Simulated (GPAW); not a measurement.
# VH2 (Fm-3m) in GPAW: convergence with k mesh

Aim: find how far k mesh must go before the results for VH2 settle, at PBE. This setting moves, with any that are tied to it; all else stays.

All numbers are computed with GPAW 26.7.0; they aren't measurements. Logs are shortened: lines on timing, memory, paths and dates and some standing lists are left out, and cuts for length are marked. The log counts tension as positive stress, the text compression.

**1. Starting point**

The structure is cubic, space group Fm-3m (No. 225). The conventional cell has a = 4.271 Å, b = 4.271 Å, c = 4.271 Å, α = 90.00°, β = 90.00°, γ = 90.00°. Around V (site symmetry m-3m) lie 8 H at 1.85 Å. H (site symmetry -43m) has 4 V at 1.85 Å as nearest neighbours.

**2. With k mesh 3 × 3 × 3**

run.py reads:

```python
from ase.dft.bandgap import bandgap
from ase.io import read, write
from ase.units import GPa
from gpaw import GPAW, PW

atoms = read('POSCAR')
atoms.set_initial_magnetic_moments([2.0, 0.0, 0.0])

calc = GPAW(mode=PW(600),
            xc='PBE',
            kpts={'size': (3, 3, 3), 'gamma': True},
            occupations={'name': 'fermi-dirac', 'width': 0.05},
            nbands=18,
            convergence={'density': 1e-05, 'energy': 1e-05},
            maxiter=100,
            txt='gpaw.txt')
atoms.calc = calc
energy = atoms.get_potential_energy()
forces = atoms.get_forces()
stress = atoms.get_stress()
calc.write('gs.gpw')
write('result.traj', atoms)
print(f'Energy: {energy:.6f} eV')
print('Forces (eV/A):')
print(forces.round(4))
print('Stress (GPa):', (stress / GPa).round(3))
print('Moments:', calc.get_magnetic_moments().round(3))
print('Fermi level:', round(calc.get_fermi_level(), 4), 'eV')
print(f'Gap: {bandgap(calc)[0]:.4f} eV, direct: {bandgap(calc, direct=True)[0]:.4f} eV')
```

POSCAR reads:

```
VH2
1.0
    0.0000000000      2.1355000000      2.1355000000
    2.1355000000      0.0000000000      2.1355000000
    2.1355000000      2.1355000000      0.0000000000
V H
1 2
Direct
    0.0000000000      0.0000000000      0.0000000000
    0.7500000000      0.7500000000      0.7500000000
    0.2500000000      0.2500000000      0.2500000000
```

Potentials or basis: GPAW PAW data sets (gpaw-data 1.2.1), pw.

Started as:

```bash
OMP_NUM_THREADS=1 python run.py
```

It took 6.4 s on 1 thread of Arm Neoverse V1, shared host; peak memory 0.14 GiB.

What came out:

| Property | Result |
| --- | --- |
| Free energy | -15.8231 eV |
| Pressure | -4.6 GPa |
| Band gap on the k mesh | none (metal or under the smearing width) |
| Net moment | 0.33 μB per cell |
| Site moments | V +0.31; H -0.00 μB |

**3. With k mesh 4 × 4 × 4**

Edit run.py of step 2 so:

```diff
@@ -10,3 +10,3 @@
             xc='PBE',
-            kpts={'size': (3, 3, 3), 'gamma': True},
+            kpts={'size': (4, 4, 4), 'gamma': True},
             occupations={'name': 'fermi-dirac', 'width': 0.05},
```

POSCAR is that of step 2.

Potentials or basis: GPAW PAW data sets (gpaw-data 1.2.1), pw.

Started as:

```bash
OMP_NUM_THREADS=1 python run.py
```

Wall time 13 s (1 thread of Arm Neoverse V1, shared host); peak memory 0.14 GiB.

What came out:

- Free energy: -15.7956 eV
- Pressure: -3.9 GPa
- Band gap on the k mesh: none (metal or under the smearing width)
- Net moment: 0.59 μB per cell
- Site moments: V +0.54; H -0.01 μB

**4. With k mesh 5 × 5 × 5**


Edit run.py of step 3 so:

```diff
@@ -10,3 +10,3 @@
             xc='PBE',
-            kpts={'size': (4, 4, 4), 'gamma': True},
+            kpts={'size': (5, 5, 5), 'gamma': True},
             occupations={'name': 'fermi-dirac', 'width': 0.05},
```

POSCAR is that of step 3.

Started as:

```bash
OMP_NUM_THREADS=1 python run.py
```

Run time: 11 s. Hardware: 1 thread of Arm Neoverse V1, shared host; peak memory 0.14 GiB.

Results:

```yaml
Free_energy: -15.8558 eV
Pressure: -4.5 GPa
Band_gap_on_the_k_mesh: none (metal or under the smearing width)
Net_moment: 0.62 μB per cell
Site_moments: V +0.56; H -0.01 μB
```

**5. With k mesh 6 × 6 × 6**

Edit run.py of step 4 so:

```diff
@@ -10,3 +10,3 @@
             xc='PBE',
-            kpts={'size': (5, 5, 5), 'gamma': True},
+            kpts={'size': (6, 6, 6), 'gamma': True},
             occupations={'name': 'fermi-dirac', 'width': 0.05},
```

POSCAR is that of step 4.

Started as:

```bash
OMP_NUM_THREADS=1 python run.py
```

Wall time 18 s (1 thread of Arm Neoverse V1, shared host); peak memory 0.14 GiB.

It converged, with:

```yaml
Free_energy: -15.9028 eV
Pressure: -6.0 GPa
Band_gap_on_the_k_mesh: none (metal or under the smearing width)
Net_moment: 0.00 μB per cell
```

**6. With k mesh 7 × 7 × 7**

Edit run.py of step 5 so:

```diff
@@ -10,3 +10,3 @@
             xc='PBE',
-            kpts={'size': (6, 6, 6), 'gamma': True},
+            kpts={'size': (7, 7, 7), 'gamma': True},
             occupations={'name': 'fermi-dirac', 'width': 0.05},
```

POSCAR is that of step 5.

Potentials or basis: GPAW PAW data sets (gpaw-data 1.2.1), pw.

Started as:

```bash
OMP_NUM_THREADS=1 python run.py
```

Run time: 31 s. Hardware: 1 thread of Arm Neoverse V1, shared host; peak memory 0.14 GiB.

Results (log left out):

```yaml
Free_energy: -15.8849 eV
Pressure: -5.8 GPa
Band_gap_on_the_k_mesh: none (metal or under the smearing width)
Net_moment: 0.00 μB per cell
```

**7. With k mesh 8 × 8 × 8**

Edit run.py of step 6 so:

```diff
@@ -10,3 +10,3 @@
             xc='PBE',
-            kpts={'size': (7, 7, 7), 'gamma': True},
+            kpts={'size': (8, 8, 8), 'gamma': True},
             occupations={'name': 'fermi-dirac', 'width': 0.05},
```

POSCAR is that of step 6.

Started as:

```bash
OMP_NUM_THREADS=1 python run.py
```

Run time: 35 s. Hardware: 1 thread of Arm Neoverse V1, shared host; peak memory 0.15 GiB.

It converged, with:

| Quantity | Value |
| --- | --- |
| Free energy | -15.8748 eV |
| Pressure | -5.6 GPa |
| Band gap on the k mesh | none (metal or under the smearing width) |
| Net moment | 0.00 μB per cell |

**8. With k mesh 10 × 10 × 10**

Edit run.py of step 7 so:

```diff
@@ -10,3 +10,3 @@
             xc='PBE',
-            kpts={'size': (8, 8, 8), 'gamma': True},
+            kpts={'size': (10, 10, 10), 'gamma': True},
             occupations={'name': 'fermi-dirac', 'width': 0.05},
```

POSCAR is that of step 7.

Started as:

```bash
OMP_NUM_THREADS=1 python run.py
```

Run time: 43 s. Hardware: 1 thread of Arm Neoverse V1, shared host; peak memory 0.16 GiB.

Results (log left out):

| Item | Value |
| --- | --- |
| Free energy | -15.8868 eV |
| Pressure | -5.8 GPa |
| Band gap on the k mesh | none (metal or under the smearing width) |
| Net moment | 0.00 μB per cell |

**9. With k mesh 12 × 12 × 12**

Edit run.py of step 8 so:

```diff
@@ -10,3 +10,3 @@
             xc='PBE',
-            kpts={'size': (10, 10, 10), 'gamma': True},
+            kpts={'size': (12, 12, 12), 'gamma': True},
             occupations={'name': 'fermi-dirac', 'width': 0.05},
```

POSCAR is that of step 8.

Potentials or basis: GPAW PAW data sets (gpaw-data 1.2.1), pw.

Started as:

```bash
OMP_NUM_THREADS=1 python run.py
```

Run time: 68 s. Hardware: 1 thread of Arm Neoverse V1, shared host; peak memory 0.17 GiB.

Results (log left out):

| Quantity | Value |
| --- | --- |
| Free energy | -15.8823 eV |
| Pressure | -5.8 GPa |
| Band gap on the k mesh | none (metal or under the smearing width) |
| Net moment | 0.00 μB per cell |

**10. With k mesh 14 × 14 × 14**

Edit run.py of step 9 so:

```diff
@@ -10,3 +10,3 @@
             xc='PBE',
-            kpts={'size': (12, 12, 12), 'gamma': True},
+            kpts={'size': (14, 14, 14), 'gamma': True},
             occupations={'name': 'fermi-dirac', 'width': 0.05},
```

POSCAR is that of step 9.

Potentials or basis: GPAW PAW data sets (gpaw-data 1.2.1), pw.

Started as:

```bash
OMP_NUM_THREADS=1 python run.py
```

gpaw.txt:

```text
__  _  _
 | _ |_)|_||  |
 |__||  | ||/\| - 26.7.0

Input parameters:
  mode=PW(ecut=600.0),
  convergence={'density': 1e-05, 'energy': 1e-05},
  kpts=MonkhorstPack(size=(14, 14, 14), gamma=True),
  maxiter=100,
  nbands=18,
  occupations=Occupations(name='fermi-dirac', width=0.05),
  xc=XC(name='PBE')

Diagonalizing LCAO Hamiltonian
Converting LCAO to pw mode

                 H

          H

       V

Atoms  # Å, Bohr magnetons
|   | symbol |        x |        y |        z |    initial magnetic moments |
|---|--------|----------|----------|----------|-----------------------------|
| 0 |      V | 0.000000 | 0.000000 | 0.000000 | ( 0.0000,  0.0000,  2.0000) |
| 1 |      H | 3.203250 | 3.203250 | 3.203250 | ( 0.0000,  0.0000,  0.0000) |
| 2 |      H | 1.067750 | 1.067750 | 1.067750 | ( 0.0000,  0.0000,  0.0000) |

Unit cell  # Å
| periodic |        x |        y |        z |  lengths |    angles |
|----------|----------|----------|----------|----------|-----------|
|      yes | 0.000000 | 2.135500 | 2.135500 | 3.020053 | 60.000000 |
|      yes | 2.135500 | 0.000000 | 2.135500 | 3.020053 | 60.000000 |
|      yes | 2.135500 | 2.135500 | 0.000000 | 3.020053 | 60.000000 |

Number of symmetries: 48
Symmetry operations  # r_c * U_cc + t_c -> r_c
|    | kind |            matrix            |
|----|------|------------------------------|
|  0 |  σ   |  1, 0, 0,  1, 0,-1,  1,-1, 0 |
|  1 |  C2  |  1, 0, 0,  1,-1, 0,  1, 0,-1 |
|  2 |  E   |  1, 0, 0,  0, 1, 0,  0, 0, 1 |
|  3 |  σ   |  1, 0, 0,  0, 0, 1,  0, 1, 0 |
|  4 |  C4  |  1, 0,-1,  1, 0, 0,  1,-1, 0 |
|  5 |  S6  |  1, 0,-1,  1,-1, 0,  1, 0, 0 |
|  6 |  σ   |  1, 0,-1,  0, 1,-1,  0, 0,-1 |
|  7 |  C3  |  1, 0,-1,  0, 0,-1,  0, 1,-1 |
|  8 |  S6  |  1,-1, 0,  1, 0, 0,  1, 0,-1 |
|  9 |  C4  |  1,-1, 0,  1, 0,-1,  1, 0, 0 |
| 10 |  C3  |  1,-1, 0,  0,-1, 1,  0,-1, 0 |
| 11 |  σ   |  1,-1, 0,  0,-1, 0,  0,-1, 1 |
| 12 |  σ   |  0, 1, 0,  1, 0, 0,  0, 0, 1 |
| 13 |  C4  |  0, 1, 0,  0, 1,-1, -1, 1, 0 |
| 14 |  C3  |  0, 1, 0,  0, 0, 1,  1, 0, 0 |
| 15 |  S6  |  0, 1, 0, -1, 1, 0,  0, 1,-1 |
| 16 |  C2  |  0, 1,-1,  1, 0,-1,  0, 0,-1 |
| 17 |  σ   |  0, 1,-1,  0, 1, 0, -1, 1, 0 |
| 18 |  S4  |  0, 1,-1,  0, 0,-1,  1, 0,-1 |
| 19 |  C4  |  0, 1,-1, -1, 1, 0,  0, 1, 0 |
| 20 |  C3  |  0, 0, 1,  1, 0, 0,  0, 1, 0 |
| 21 |  σ   |  0, 0, 1,  0, 1, 0,  1, 0, 0 |
| 22 |  S6  |  0, 0, 1,  0,-1, 1, -1, 0, 1 |
| 23 |  C4  |  0, 0, 1, -1, 0, 1,  0,-1, 1 |
| 24 |  S4  |  0, 0,-1,  1, 0,-1,  0, 1,-1 |
| 25 |  C3  |  0, 0,-1,  0, 1,-1,  1, 0,-1 |
| 26 |  C2  |  0, 0,-1,  0,-1, 0, -1, 0, 0 |
| 27 |  S6  |  0, 0,-1, -1, 0, 0,  0,-1, 0 |
| 28 |  S4  |  0,-1, 1,  1,-1, 0,  0,-1, 0 |
| 29 |  C4  |  0,-1, 1,  0, 0, 1, -1, 0, 1 |
| 30 |  C2  |  0,-1, 1,  0,-1, 0,  1,-1, 0 |
| 31 |  σ   |  0,-1, 1, -1, 0, 1,  0, 0, 1 |
| 32 |  C3  |  0,-1, 0,  1,-1, 0,  0,-1, 1 |
| 33 |  S6  |  0,-1, 0,  0, 0,-1, -1, 0, 0 |
| 34 |  S4  |  0,-1, 0,  0,-1, 1,  1,-1, 0 |
| 35 |  C2  |  0,-1, 0, -1, 0, 0,  0, 0,-1 |
| 36 |  C2  | -1, 1, 0,  0, 1, 0,  0, 1,-1 |
| 37 |  S6  | -1, 1, 0,  0, 1,-1,  0, 1, 0 |
| 38 |  S4  | -1, 1, 0, -1, 0, 1, -1, 0, 0 |
| 39 |  C3  | -1, 1, 0, -1, 0, 0, -1, 0, 1 |
| 40 |  S6  | -1, 0, 1,  0, 0, 1,  0,-1, 1 |
| 41 |  C2  | -1, 0, 1,  0,-1, 1,  0, 0, 1 |
| 42 |  C3  | -1, 0, 1, -1, 1, 0, -1, 0, 0 |
| 43 |  S4  | -1, 0, 1, -1, 0, 0, -1, 1, 0 |
| 44 |  C2  | -1, 0, 0,  0, 0,-1,  0,-1, 0 |
| 45 |  i   | -1, 0, 0,  0,-1, 0,  0, 0,-1 |
| 46 |  σ   | -1, 0, 0, -1, 1, 0, -1, 0, 1 |
| 47 |  C2  | -1, 0, 0, -1, 0, 1, -1, 1, 0 |

BZ-sampling:
  Number of BZ points: 2744
  Number of IBZ points: 104

  Monkhorst-Pack size: [14, 14, 14]
  Monkhorst-Pack shift: [0.03571428571428571, 0.03571428571428571, 0.03571428571428571]

K-points  # in reciprocal-cell coordinates
|     |                                coordinates |     weight |
|-----|--------------------------------------------|------------|
|   0 | (  0.00000000,   0.00000000,   0.00000000) | 0.00036443 |
|   1 | (  0.07142857,   0.07142857,   0.00000000) | 0.00218659 |
|   2 | (  0.07142857,   0.07142857,   0.07142857) | 0.00291545 |
|   3 | (  0.14285714,   0.07142857,   0.07142857) | 0.00437318 |
|   4 | (  0.14285714,   0.14285714,   0.00000000) | 0.00218659 |
|   5 | (  0.14285714,   0.14285714,   0.07142857) | 0.00874636 |
|   6 | (  0.14285714,   0.14285714,   0.14285714) | 0.00291545 |
|   7 | (  0.21428571,   0.14285714,   0.07142857) | 0.00874636 |
|   8 | (  0.21428571,   0.14285714,   0.14285714) | 0.00874636 |
|   9 | (  0.21428571,   0.21428571,   0.00000000) | 0.00218659 |
| ... |                                            |            |
| 103 | (  0.50000000,   0.50000000,   0.50000000) | 0.00145773 |

Plane wave coefficients: 663
Cutoff: 600.0 eV

Spin-components: 2 (collinear spins)
Bands:           18
Projectors:      12
Spin-degeneracy: 1
Datatype:        complex128

Parallelization:
  kpt:    1
  domain: 1
  band:   1

Density:
  Valence electrons: 15.0
  Components: 2
  Grid points: [18 18 18]
  Charge: 0.0  # |e|

Potential:
  Grid points: [18 18 18]

species:
  V:
    name:    Vanadium
    Z:       23.0
    valence: 13
    core:    10
    charge:  0.0  # [|e|]
    compensation charges:
      type: gauss
      rc: 0.37  # [Å]
      lmax: 2
    cutoffs:
      filter: 2.14  # [Å]
      core: 0.96  # [Å]
    projectors
    | kind |    occ | energy [eV] | rcut [Å] |
    |------|--------|-------------|----------|
    |   3s |  2.000 |     -70.222 |    1.254 |
    |   4s |  2.000 |      -4.702 |    1.254 |
    |   3p |  6.000 |     -44.043 |    1.281 |
    |   4p |  0.000 |      -1.444 |    1.281 |
    |   3d |  3.000 |      -5.164 |    1.169 |
    |    d |        |      22.047 |    1.169 |

    Using partial waves for V as LCAO basis

  H:
    name:    Hydrogen
    Z:       1.0
    valence: 1
    core:    0
    charge:  0.0  # [|e|]
    compensation charges:
      type: gauss
      rc: 0.15  # [Å]
      lmax: 2
    cutoffs:
      filter: 0.85  # [Å]
      core: 0.53  # [Å]
    projectors
    | kind |    occ | energy [eV] | rcut [Å] |
    |------|--------|-------------|----------|
    |   1s |  1.000 |      -6.494 |    0.476 |
    |    s |        |      20.717 |    0.476 |
    |    p |        |       0.000 |    0.476 |

    Using partial waves for H as LCAO basis

Reference energy: -25845.475887  # eV

eigensolver:
  PPCG
  Converge bands: occupied
  niter=2

density mixing:
  MSR1-Mixer
  Pratt-step length: 0.05
  Maximum mixing coefficient: 0.75
  Old densities: 10
  SVD Regularization: 0.005
  Good broyden scale: 1.0
  Trust region scale: 1.0
  Backstep threshold: 4.0
  History deletion threshold: 6.0
  Fourier metric: weight=20.0, sigma=0.015

occupation numbers:
  Fermi-Dirac:
    width: 0.0500  # eV

poisson solver:
  ecut: 4800.0  # eV

xc functional:
  name: PBE with 2 nearest neighbor stencil

convergence criteria:
- Maximum integral of absolute [dens]ity change: 1e-05 electrons / valence electron
- Maximum [total energy] change in last 3 cyles: 1e-05 eV / valence electron
- Maximum integral of absolute [eigenst]ate change: 4e-08 eV^2 / valence electron
maximum number of iterations: 100

SCF iterations
|iter     | |      energy | eigst |  dens |  magmom |
|---------|-|-------------|-------|-------|---------|
|iter:   1| |  -16.256003 | +0.41 |       |  +2.0058|
|iter:   2| |  -16.111886 | -2.41 | -0.87 |  +1.9609|
|iter:   3| |  -15.741582 | -1.87 | -0.91 |  +1.4828|
|iter:   4| |  -15.776834 | -3.44 | -1.34 |  +1.2233|
|iter:   5| |  -15.823177 | -3.33 | -1.51 |  +0.8392|
|iter:   6| |  -15.866614 | -3.06 | -1.70 |  +0.1258|
|iter:   7| |  -15.873861 | -3.49 | -2.02 |  +0.1090|
|iter:   8| |  -15.877156 | -3.71 | -2.30 |  +0.0494|
|iter:   9| |  -15.877676 | -4.66 | -2.86 |  +0.0050|
|iter:  10| |  -15.877887 | -4.58 | -3.07 |  +0.0239|
|iter:  11| |  -15.877941 | -5.48 | -3.11 |  +0.0059|
|iter:  12| |  -15.877949c| -6.20 | -3.81 |  +0.0006|
|iter:  13| |  -15.877949c| -8.52c| -4.43 |  -0.0001|
|iter:  14| |  -15.877949c| -8.27c| -5.07c|  -0.0001|

Converged in 14 steps
Energy contributions relative to reference atoms: (reference = -25845.475887)

Energy contributions:
  Kinetic:           2.477216
  Coulomb:          -4.162597
  Zero:              0.133127
  External:          0.000000
  Xc:              -14.319649
  Entropy:          -0.012091
  Spinorbit:         0.000000
  ----------------------------
  Free energy:     -15.883995
  Extrapolated:    -15.877949

dipole moment: (-10.259066, -10.259066, -10.259066)  # |e|*Ang

Total magnetic moment: (0.000000, 0.000000, -0.000079)

Local magnetic moments
|        x |        y |         z |
|----------|----------|-----------|
| 0.000000 | 0.000000 | -0.000067 |  # V    0
| 0.000000 | 0.000000 |  0.000001 |  # H    1
| 0.000000 | 0.000000 |  0.000001 |  # H    2

Fermi level: 8.055
Eigenvalues  # (at kpt = [0.000, 0.000, 0.000])
| band index |      eig [eV] | occ [0-1] |      eig [eV] | occ [0-1] |
|------------|---------------|-----------|---------------|-----------|
|          0 |       -56.532 |     1.000 |       -56.532 |     1.000 |
|          1 |       -30.247 |     1.000 |       -30.247 |     1.000 |
|          2 |       -30.247 |     1.000 |       -30.247 |     1.000 |
|          3 |       -30.247 |     1.000 |       -30.247 |     1.000 |
|          4 |        -3.250 |     1.000 |        -3.250 |     1.000 |
|          5 |         7.140 |     1.000 |         7.140 |     1.000 |
[... 8 lines left out ...]
|         14 |        25.227 |     0.000 |        25.227 |     0.000 |
|         15 |        27.213 |     0.000 |        27.213 |     0.000 |
|        ... |               |           |               |           |
|         17 |        27.213 |     0.000 |        27.213 |     0.000 |

No gap
No difference between direct/indirect transitions

Forces  # eV/Ang
|        x |        y |        z |
|----------|----------|----------|
|  0.00000 | -0.00000 | -0.00000 |  # V    0
|  0.00000 |  0.00000 |  0.00000 |  # H    1
| -0.00000 |  0.00000 | -0.00000 |  # H    2

Stress tensor  # eV/Ang^3
|        x |        y |        z |
|----------|----------|----------|
| 0.036150 | 0.000000 | 0.000000 |
| 0.000000 | 0.036150 | 0.000000 |
| 0.000000 | 0.000000 | 0.036150 |

# Writing to gs.gpw (mode='')
```

Wall time 94 s (1 thread of Arm Neoverse V1, shared host); peak memory 0.19 GiB.

Results:

| Property | Result |
| --- | --- |
| Free energy | -15.8840 eV |
| Pressure | -5.8 GPa |
| Band gap on the k mesh | none (metal or under the smearing width) |
| Net moment | 0.00 μB per cell |

**11. Result**

| k mesh | energy less the tightest run, at zero smearing (meV/atom) | pressure (GPa) | largest site moment (μB) | SCF cycles | CPU time (s) | peak memory (GiB) |
| --- | --- | --- | --- | --- | --- | --- |
| 3 × 3 × 3 | 20.44 | -4.57 | 0.31 | 12 | 6.4 | 0.14 |
| 4 × 4 × 4 | 30.69 | -3.94 | 0.54 | 18 | 13 | 0.14 |
| 5 × 5 × 5 | 9.19 | -4.54 | 0.56 | 13 | 11 | 0.14 |
| 6 × 6 × 6 | -7.21 | -6.05 | 0.00 | 15 | 18 | 0.14 |
| 7 × 7 × 7 | 0.06 | -5.81 | 0.00 | 22 | 31 | 0.14 |
| 8 × 8 × 8 | 4.02 | -5.64 | 0.00 | 18 | 35 | 0.15 |
| 10 × 10 × 10 | -1.38 | -5.85 | 0.00 | 14 | 43 | 0.16 |
| 12 × 12 × 12 | 0.90 | -5.76 | 0.00 | 15 | 68 | 0.17 |
| 14 × 14 × 14 | 0.00 | -5.79 | 0.00 | 14 | 94 | 0.19 |

Against the tightest run, the energy stays within 1 meV/atom from 12 × 12 × 12 on; the pressure stays within 0.1 GPa from 10 × 10 × 10 on; the largest site moment stays within 0.02 μB from 6 × 6 × 6 on. Meshes of other sizes hit other points, so gaps and Fermi surfaces needn't settle smoothly. The tightest run that finished is the yardstick and may itself not be fully converged.
